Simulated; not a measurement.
# CsH: spectra, masses and deformation potentials

What do the bands imply for light and for carriers? Levels are solved on a fine mesh after the ground state. Runs: cell and atoms relaxed (PAW); reference run (PAW); unstrained (PAW); all lengths changed by -0.5 % (PAW); all lengths changed by +0.5 % (PAW); z strained by -0.5 %, x and y held (PAW); z strained by +0.5 %, x and y held (PAW); equal xy, yz and zx engineering shears of -0.5 % (PAW); equal xy, yz and zx engineering shears of +0.5 % (PAW); atom 1 moved by (0.010, 0.010, 0.010) Å (PAW); atom 1 moved by (-0.010, -0.010, -0.010) Å (PAW).

Computed with an electronic-structure code (DFT PBEsol, frozen-core PAW, scalar-relativistic unless said, unless a step's input says otherwise).

### 1 Starting point

Symmetry: Pm-3m, No. 221, cubic system. Conventional cell: a = 3.818 Å, b = 3.818 Å, c = 3.818 Å, α = 90.00°, β = 90.00°, γ = 90.00°. Around Cs (site symmetry m-3m) lie 8 H at 3.31 Å. Around H (site symmetry m-3m) lie 8 Cs at 3.31 Å.

As a file:

```
Cs H
1.0
     3.81841    0.00000    0.00000
     0.00000    3.81841    0.00000
     0.00000    0.00000    3.81841
Cs H
1 1
Direct
  0.00000 0.00000 0.00000
  0.50000 0.50000 0.50000
```

Cartesian axes are those of the input's lattice vectors. The structure goes back to a database entry.

### 2 Cell and atoms relaxed, PAW

Contents of input.yaml:

```yaml
crystal:
  lattice:
    - [3.81840854, 0.0, 0.0]
    - [0.0, 3.81840854, 0.0]
    - [0.0, 0.0, 3.81840854]
  atoms:
    - { symbol: Cs, position: [0.0, 0.0, 0.0] }
    - { symbol: H, position: [0.5, 0.5, 0.5] }
kpoints:
  mp_grid: { grid: [10, 10, 10] }
scf:
  occupations: { method: fermi_dirac, width: 0.1 }
hamiltonian:
  xc: pbesol
  pseudopotentials: { kind: paw }
relax:
  f_tol: 0.002
  max_steps: 80
  cell: {}
output:
  forces: true
  stress: true
  write_density: true
  write_potential: true
  elf: true
  volumetric_format: npy
```

On the command line:

```bash
$ dft run input.yaml --threads 1 --pin off --max-ram 3072MiB --backend cpu --events-out ev --progress --plain --runs-dir out
```

The program printed:

```text
Engine: dft
Pseudopotentials: kind: paw
Pseudopotential: Cs, paw, valence charge 9, recommended cutoff 420 eV (normal), Cs.paw
Pseudopotential: H, paw, valence charge 1, recommended cutoff 420 eV (normal), H.paw
Functional definition: PBEsol
  exchange = pbesol_x
  correlation = pbesol_c
Crystal: 2 atoms, lattice volume = 55.673 Å³
Basis set: ecut = 420 eV, 1045 PW (Γ), exchange–correlation on 54×54×54 points (8 copies of the dense FFT grid, shifted against one another)
Bands: 9, of which v1, the nominal top of the filled ones, is band 5 counted from 1 (4 counted from 0)
Symmetry: 48 space group operations
Space group: Pm-3m (ITA 221), of the structure as read, at distance tolerance 3.8e-5 Å
k-points: 56 of 1000
Non-local potential: Cs, projectors of the file, l = 0: 3, l = 1: 2, l = 2: 2, l = 3: 2
Non-local potential: H, projectors of the file, l = 0: 2, l = 1: 1
PAW form: soft (Blöchl's): semilocal exchange-correlation on the pseudo side does not see the compensation charge
PAW frozen core: Cs, regenerated for the run's functional, and the local potential with it (the file was generated under x = pbe(κ = 0.804, μ = 0.2195149727645171), c = pbe(β = 0.06672455060314922))
PAW one-centre angular grid: Cs, 194 points (default); XC on 64 Gauss nodes
PAW one-centre angular grid: H, 110 points (default); XC on 64 Gauss nodes
Initial density: superposition of atomic densities (neutral atoms: chi_scale 0, normalization atom), corrected by the library's trained network
Initial wavefunctions: pseudopotential atomic-orbital guess
Functional: x = pbesol(κ = 0.804, μ = 0.12345679012345678), c = pbesol(β = 0.046)
SCF iter   1: F=—  HF=-5601.764464 eV  |F-HF|=—  |Δ(HF+E_count)|=         —  Δρ=5.50e-3  dr2=2.15e-2  ethr=1.77e-3  ⟨swp⟩=6.2  Hψ=4159  notcnv=0
preconditioner: auto → none  [insulator: Δε(μ)=2.271 eV  Ē_g=11.696 eV  σ=0.100 eV  W_gap=1.00  n_scr=6 (ndim 8)  ℏωp=14.1 eV  f_vac=0.000  D(μ)=0.00/eV (n_scr^D=0)  ε∞_Penn≈2.4]
SCF iter   2: F=—  HF=-5601.757108 eV  |F-HF|=—  |Δ(HF+E_count)|=   7.36e-3  Δρ=9.31e-4  dr2=5.56e-4  ethr=2.15e-4  ⟨swp⟩=1.4  Hψ=974  notcnv=0
SCF iter   3: F=—  HF=-5601.757020 eV  |F-HF|=—  |Δ(HF+E_count)|=   8.85e-5  Δρ=2.95e-4  dr2=4.52e-5  ethr=5.56e-6  ⟨swp⟩=2.0  Hψ=734  notcnv=0
SCF iter   4: F=—  HF=-5601.757040 eV  |F-HF|=—  |Δ(HF+E_count)|=   2.00e-5  Δρ=6.39e-5  dr2=1.17e-6  ethr=4.52e-7  ⟨swp⟩=3.0  Hψ=781  notcnv=0
iter 5 did not close the SCF: its close was put off for the readings that it lacked (scf_convergence_deferred on its scf_iter line)
SCF iter   5: F=-5601.757041 eV  HF=-5601.757041 eV  |F-HF|=1.45e-8  |Δ(HF+E_count)|=   1.58e-6  Δρ=6.00e-6  dr2=2.28e-8  ethr=1.17e-8  ⟨swp⟩=2.1  Hψ=736  notcnv=0
SCF iter   6: F=-5601.757041 eV  HF=-5601.757041 eV  |F-HF|=2.82e-11  |Δ(HF+E_count)|=   1.13e-8  Δρ=5.53e-7  dr2=1.10e-10  ethr=2.28e-10  ⟨swp⟩=5.0  Hψ=2599  notcnv=0
SCF 1 converged in 6 iterations: F = -5601.757041 eV  dr2 = 1.10e-10
relax step   1: F+E_penalty+E_count = -5601.75704112 eV  Δ(F+E_penalty+E_count) = +0.000e0 eV  max|allowed force component| = 3.431e-31 eV/Å  Δτ_max = 0.0000 Å  P = -0.921 GPa  Ω = 55.673 Å³  (6 SCF iters, dr2 threshold 1.00e-7 eV, accepted)
Crystal: 2 atoms, lattice volume = 53.768 Å³
Basis set: ecut = 420 eV, 1021 PW (Γ), exchange–correlation on 54×54×54 points (8 copies of the dense FFT grid, shifted against one another)
Initial density: handed on by an earlier stage of this run
Initial wavefunctions: those handed on with the density
iter 1 solved again at ethr=1.58e-5 eV; its pass at ethr=3.10e-3 eV (dr2=1.58e-3 eV) is discarded
SCF iter   1: F=—  HF=-5601.766664 eV  |F-HF|=—  |Δ(HF+E_count)|=         —  Δρ=1.32e-3  dr2=1.59e-3  ethr=1.58e-5  ⟨swp⟩=1.9  Hψ=4625  notcnv=0
preconditioner: auto → none  [insulator: Δε(μ)=2.583 eV  Ē_g=11.742 eV  σ=0.100 eV  W_gap=1.00  n_scr=6 (ndim 8)  ℏωp=14.3 eV  f_vac=0.000  D(μ)=0.00/eV (n_scr^D=0)  ε∞_Penn≈2.5]
SCF iter   2: F=—  HF=-5601.766042 eV  |F-HF|=—  |Δ(HF+E_count)|=   6.21e-4  Δρ=1.21e-4  dr2=8.82e-6  ethr=1.58e-5  ⟨swp⟩=2.0  Hψ=567  notcnv=0
SCF iter   3: F=—  HF=-5601.766050 eV  |F-HF|=—  |Δ(HF+E_count)|=   7.18e-6  Δρ=7.38e-5  dr2=1.62e-6  ethr=2.00e-9  ⟨swp⟩=9.2  Hψ=2846  notcnv=0
SCF iter   4: F=-5601.766050 eV  HF=-5601.766050 eV  |F-HF|=1.25e-7  |Δ(HF+E_count)|=   9.53e-7  Δρ=1.70e-5  dr2=1.82e-7  ethr=2.00e-9  ⟨swp⟩=6.1  Hψ=2813  notcnv=0
SCF 2 converged in 4 iterations: F = -5601.766050 eV  dr2 = 1.82e-7
relax step   2: F+E_penalty+E_count = -5601.76605035 eV  Δ(F+E_penalty+E_count) = -9.009e-3 eV  max|allowed force component| = 4.355e-31 eV/Å  Δτ_max = 0.0000 Å  P = -0.529 GPa  Ω = 53.768 Å³  energy of the carried Pulay correction = +3.093e-4 eV  (4 SCF iters, dr2 threshold 2.00e-7 eV, accepted)
Crystal: 2 atoms, lattice volume = 51.390 Å³
iter 1 solved again at ethr=2.78e-5 eV; its pass at ethr=3.10e-3 eV (dr2=2.78e-3 eV) is discarded
SCF iter   1: F=—  HF=-5601.771007 eV  |F-HF|=—  |Δ(HF+E_count)|=         —  Δρ=1.79e-3  dr2=2.78e-3  ethr=2.78e-5  ⟨swp⟩=1.9  Hψ=4616  notcnv=0
preconditioner: auto → none  [insulator: Δε(μ)=2.603 eV  Ē_g=11.826 eV  σ=0.100 eV  W_gap=1.00  n_scr=6 (ndim 8)  ℏωp=14.7 eV  f_vac=0.000  D(μ)=0.00/eV (n_scr^D=0)  ε∞_Penn≈2.5]
SCF iter   2: F=—  HF=-5601.769910 eV  |F-HF|=—  |Δ(HF+E_count)|=   1.10e-3  Δρ=1.62e-4  dr2=1.65e-5  ethr=2.78e-5  ⟨swp⟩=2.0  Hψ=567  notcnv=0
SCF iter   3: F=—  HF=-5601.769917 eV  |F-HF|=—  |Δ(HF+E_count)|=   7.39e-6  Δρ=9.73e-5  dr2=2.59e-6  ethr=2.00e-9  ⟨swp⟩=9.4  Hψ=3042  notcnv=0
SCF iter   4: F=—  HF=-5601.769918 eV  |F-HF|=—  |Δ(HF+E_count)|=   1.31e-6  Δρ=2.04e-5  dr2=2.59e-7  ethr=2.59e-8  ⟨swp⟩=2.0  Hψ=784  notcnv=0
SCF iter   5: F=-5601.769918 eV  HF=-5601.769918 eV  |F-HF|=2.99e-8  |Δ(HF+E_count)|=   9.27e-8  Δρ=8.36e-6  dr2=3.84e-8  ethr=2.00e-9  ⟨swp⟩=7.9  Hψ=2533  notcnv=0
SCF 3 converged in 5 iterations: F = -5601.769918 eV  dr2 = 3.84e-8
relax step   3: F+E_penalty+E_count = -5601.76991835 eV  Δ(F+E_penalty+E_count) = -3.868e-3 eV  max|allowed force component| = 1.541e-32 eV/Å  Δτ_max = 0.0000 Å  P = +0.088 GPa  Ω = 51.390 Å³  energy of the carried Pulay correction = +7.107e-4 eV  (5 SCF iters, dr2 threshold 2.00e-7 eV, accepted)
Crystal: 2 atoms, lattice volume = 51.673 Å³
iter 1 solved again at ethr=3.82e-7 eV; its pass at ethr=3.10e-3 eV (dr2=3.82e-5 eV) is discarded
SCF iter   1: F=—  HF=-5601.769966 eV  |F-HF|=—  |Δ(HF+E_count)|=         —  Δρ=2.23e-4  dr2=4.27e-5  ethr=3.82e-7  ⟨swp⟩=2.1  Hψ=4461  notcnv=0
preconditioner: auto → none  [insulator: Δε(μ)=2.534 eV  Ē_g=11.827 eV  σ=0.100 eV  W_gap=1.00  n_scr=6 (ndim 8)  ℏωp=14.6 eV  f_vac=0.000  D(μ)=0.00/eV (n_scr^D=0)  ε∞_Penn≈2.5]
SCF iter   2: F=—  HF=-5601.769953 eV  |F-HF|=—  |Δ(HF+E_count)|=   1.36e-5  Δρ=2.15e-5  dr2=2.38e-7  ethr=3.82e-7  ⟨swp⟩=2.3  Hψ=619  notcnv=0
SCF iter   3: F=—  HF=-5601.769953 eV  |F-HF|=—  |Δ(HF+E_count)|=   2.48e-8  Δρ=1.12e-5  dr2=3.70e-8  ethr=1.94e-10  ⟨swp⟩=8.6  Hψ=2680  notcnv=0
SCF iter   4: F=-5601.769953 eV  HF=-5601.769953 eV  |F-HF|=2.09e-10  |Δ(HF+E_count)|=   1.41e-8  Δρ=1.52e-6  dr2=9.67e-10  ethr=1.94e-10  ⟨swp⟩=6.8  Hψ=2169  notcnv=0
SCF 4 converged in 4 iterations: F = -5601.769953 eV  dr2 = 9.67e-10
relax step   4: F+E_penalty+E_count = -5601.76995277 eV  Δ(F+E_penalty+E_count) = -3.442e-5 eV  max|allowed force component| = 1.482e-31 eV/Å  Δτ_max = 0.0000 Å  P = +0.006 GPa  Ω = 51.673 Å³  energy of the carried Pulay correction = +6.621e-4 eV  (4 SCF iters, dr2 threshold 1.94e-8 eV, accepted)
Basis set: ecut = 420 eV, 1021 PW (Γ), exchange–correlation on 50×50×50 points (8 copies of the dense FFT grid, shifted against one another)
Initial wavefunctions: pseudopotential atomic-orbital guess (no wavefunctions were taken with the density)
iter 1 solved again at ethr=1.90e-6 eV; its pass at ethr=3.10e-3 eV (dr2=1.90e-4 eV) is discarded
SCF iter   1: F=—  HF=-5601.769372 eV  |F-HF|=—  |Δ(HF+E_count)|=         —  Δρ=8.28e-5  dr2=3.68e-7  ethr=1.90e-6  ⟨swp⟩=2.4  Hψ=5316  notcnv=0
eigensolver tolerance schedule: the retry pair's looser diagonalisation over-reported the residual by 514.51 of it (diagonalisation noise at 0.46 of the residual, at the tolerance the schedule requests for it); recorded, not acted on — ethr = c·dr2/N_el stays at c = 1.0e-1
preconditioner: auto → none  [insulator: Δε(μ)=2.542 eV  Ē_g=11.826 eV  σ=0.100 eV  W_gap=1.00  n_scr=6 (ndim 8)  ℏωp=14.6 eV  f_vac=0.000  D(μ)=0.00/eV (n_scr^D=0)  ε∞_Penn≈2.5]
SCF iter   2: F=—  HF=-5601.769389 eV  |F-HF|=—  |Δ(HF+E_count)|=   1.67e-5  Δρ=4.10e-5  dr2=7.64e-8  ethr=3.68e-9  ⟨swp⟩=2.0  Hψ=762  notcnv=0
SCF iter   3: F=—  HF=-5601.769390 eV  |F-HF|=—  |Δ(HF+E_count)|=   8.42e-7  Δρ=4.12e-6  dr2=1.01e-9  ethr=7.64e-10  ⟨swp⟩=2.0  Hψ=564  notcnv=0
SCF iter   4: F=-5601.769390 eV  HF=-5601.769390 eV  |F-HF|=4.46e-11  |Δ(HF+E_count)|=   8.50e-9  Δρ=2.02e-7  dr2=8.07e-12  ethr=1.00e-12  ⟨swp⟩=5.2  Hψ=2775  notcnv=0
SCF 5 converged in 4 iterations: F = -5601.769390 eV  dr2 = 8.07e-12
relax step   5: F+E_penalty+E_count = -5601.76938970 eV  Δ(F+E_penalty+E_count) = +5.631e-4 eV  max|allowed force component| = 2.178e-31 eV/Å  Δτ_max = 0.0000 Å  P = -0.002 GPa  Ω = 51.673 Å³  stress off target by 1.76e-3 GPa  SCF on the basis re-selected at this cell (its energy is not comparable with the rows above)  (4 SCF iters)
basis re-selected at this cell: Δ(F+E_penalty+E_count) = +5.631e-4 eV, ΔP = -0.008 GPa vs the last step (what re-selecting the basis moved, of the pressure what is left beyond the Pulay correction that the steps carried, after the strain that the cell walked since its last selection, with what the two solves' SCF thresholds leave and, on support functions, any second-order correction that the steps lacked; it is no measure of the basis error at this ecutwfc). The dense FFT grid was sized anew with the basis: this SCF ran on 25×25×25 points, the steps before it on 27×27×27, so part of this shift can come from that change (see relax.cell in the input reference). This SCF's stress stands 1.76e-3 GPa from its target on what of the cell is left free (relax.cell.stress_tol is 5.00e-2 GPa) and its largest allowed force component is 2.18e-31 eV/Å (relax.f_tol is 2.00e-3 eV/Å): within both
SCF converged after 4 iterations
Free energy (F): -5601.769390 eV
Harris-Foulkes:  -5601.769390 eV  (|F-HF|=4.46e-11)
Internal energy: -5601.769390 eV  (E = F + TS)
E sigma→0 (E₀):  -5601.769390 eV
Entropy (-TS):   -0.000000 eV (-0.000 meV/atom)
Fermi energy:    6.126471 eV
--- Per-component energies (eV) ---
  E_band       = -45.944761
  E_kinetic    = 155.560967
  E_local      = -219.378221  (includes V_loc(G=0)·N_el)
  E_nonlocal   = 32.392579
  E_hartree    = 72.937928
  E_xc         = -181.913016
  E_vxc        = -138.208301  (∫ρ·V_xc dr)
  E_paw        = -4983.877908  (= ΣΔE_a)
  E_vpaw       = -22.186644  (= ΣTr[D̂ρ^β])
  E_aug_tail   = -0.001011  (compensation charges beyond the density's cutoff)
  E_ewald      = -477.634868
  E_core_change = 0.144160  (= ΣΔE_core)
  E_smearing   = -0.000000  (= −TS)
  E_closure    = 0.000000  (closes the sum)
  Σ components = -5601.769390   (vs F -5601.769390, Δ=0.00e0)
--- Forces (eV/Å), atoms counted from 1 ---
  atom   1  Cs     0.00000000     0.00000000     0.00000000
  atom   2  H     -0.00000000    -0.00000000    -0.00000000
  max |Σ_I F_I| component: 4.19e-31 eV/Å
--- Stress (GPa, compression-positive) ---
       -0.001764      -0.000000       0.000000
       -0.000000      -0.001764       0.000000
        0.000000       0.000000      -0.001764
  P = ⅓ Tr σ = -0.0018 GPa (-0.018 kbar)
--- Band table (eV; the first three rows and the last of 56) ---
  k-point 0: bands = ["-16.8896", "-2.7895", "-2.7895", "-2.7895", "2.7953", "8.1277", "8.1277", "12.6006", "14.8151"]
  k-point 1: bands = ["-16.8711", "-3.0121", "-2.7717", "-2.7717", "2.9780", "8.1923", "8.3734", "12.1834", "13.7306"]
  k-point 2: bands = ["-16.8217", "-3.5303", "-2.7244", "-2.7244", "3.4215", "8.3745", "8.7664", "11.7957", "12.6532"]
  k-point 55: bands = ["-16.3121", "-3.9502", "-3.9502", "-3.9502", "4.8837", "7.4259", "7.4259", "7.4259", "16.4747"]
--- Relaxed structure (4 steps of the walk, 4 accepted, 1 SCFs on fresh bases) ---
  F+E_penalty+E_count = -5601.76938970 eV   max|allowed force component| = 2.178e-31 eV/Å   (the final SCF, on the basis selected at the relaxed cell)
  cell:  # Å, volume = 51.6726 Å³
    - [3.7246600991534122, 1.1234591342258874e-34, -1.2197556314452493e-33]
    - [3.6913657267422018e-34, 3.7246600991534122, 1.2839532962581572e-34]
    - [-7.0617431294198645e-34, 1.2839532962581572e-34, 3.7246600991534122]
  atoms:
    - { symbol: Cs, position: [-1.970235444022522e-36, 7.880941775933354e-37, 7.880941776086265e-37] }
    - { symbol: H, position: [0.5, 0.5, 0.5] }
```

It took 6.6 s on 1 thread of Intel Xeon Platinum 8488C (Sapphire Rapids), shared host; peak memory 0.4 GiB.

Relaxation path:

```csv
step,energy from step 1 (eV/cell),largest force component (eV/Å),pressure (GPa),volume (Å³)
1,0.0000,0.0000,-0.92,55.67
2,-0.0090,0.0000,-0.53,53.77
3,-0.0129,0.0000,0.09,51.39
4,-0.0129,0.0000,0.01,51.67
5,-0.0123,0.0000,0.00,51.67
```

Step 1 is the start. Step 5 repeats the geometry before on a plane-wave basis chosen anew for that cell, so the energy can jump there without any move; the table keeps such jumps.

| input's cell | before | after | change |
| --- | --- | --- | --- |
| a (Å) | 3.818 | 3.725 | -2.5 % |
| b (Å) | 3.818 | 3.725 | -2.5 % |
| c (Å) | 3.818 | 3.725 | -2.5 % |
| volume (Å³/atom) | 27.84 | 25.84 | -7.2 % |

(Part 1 of 3 ends here.)
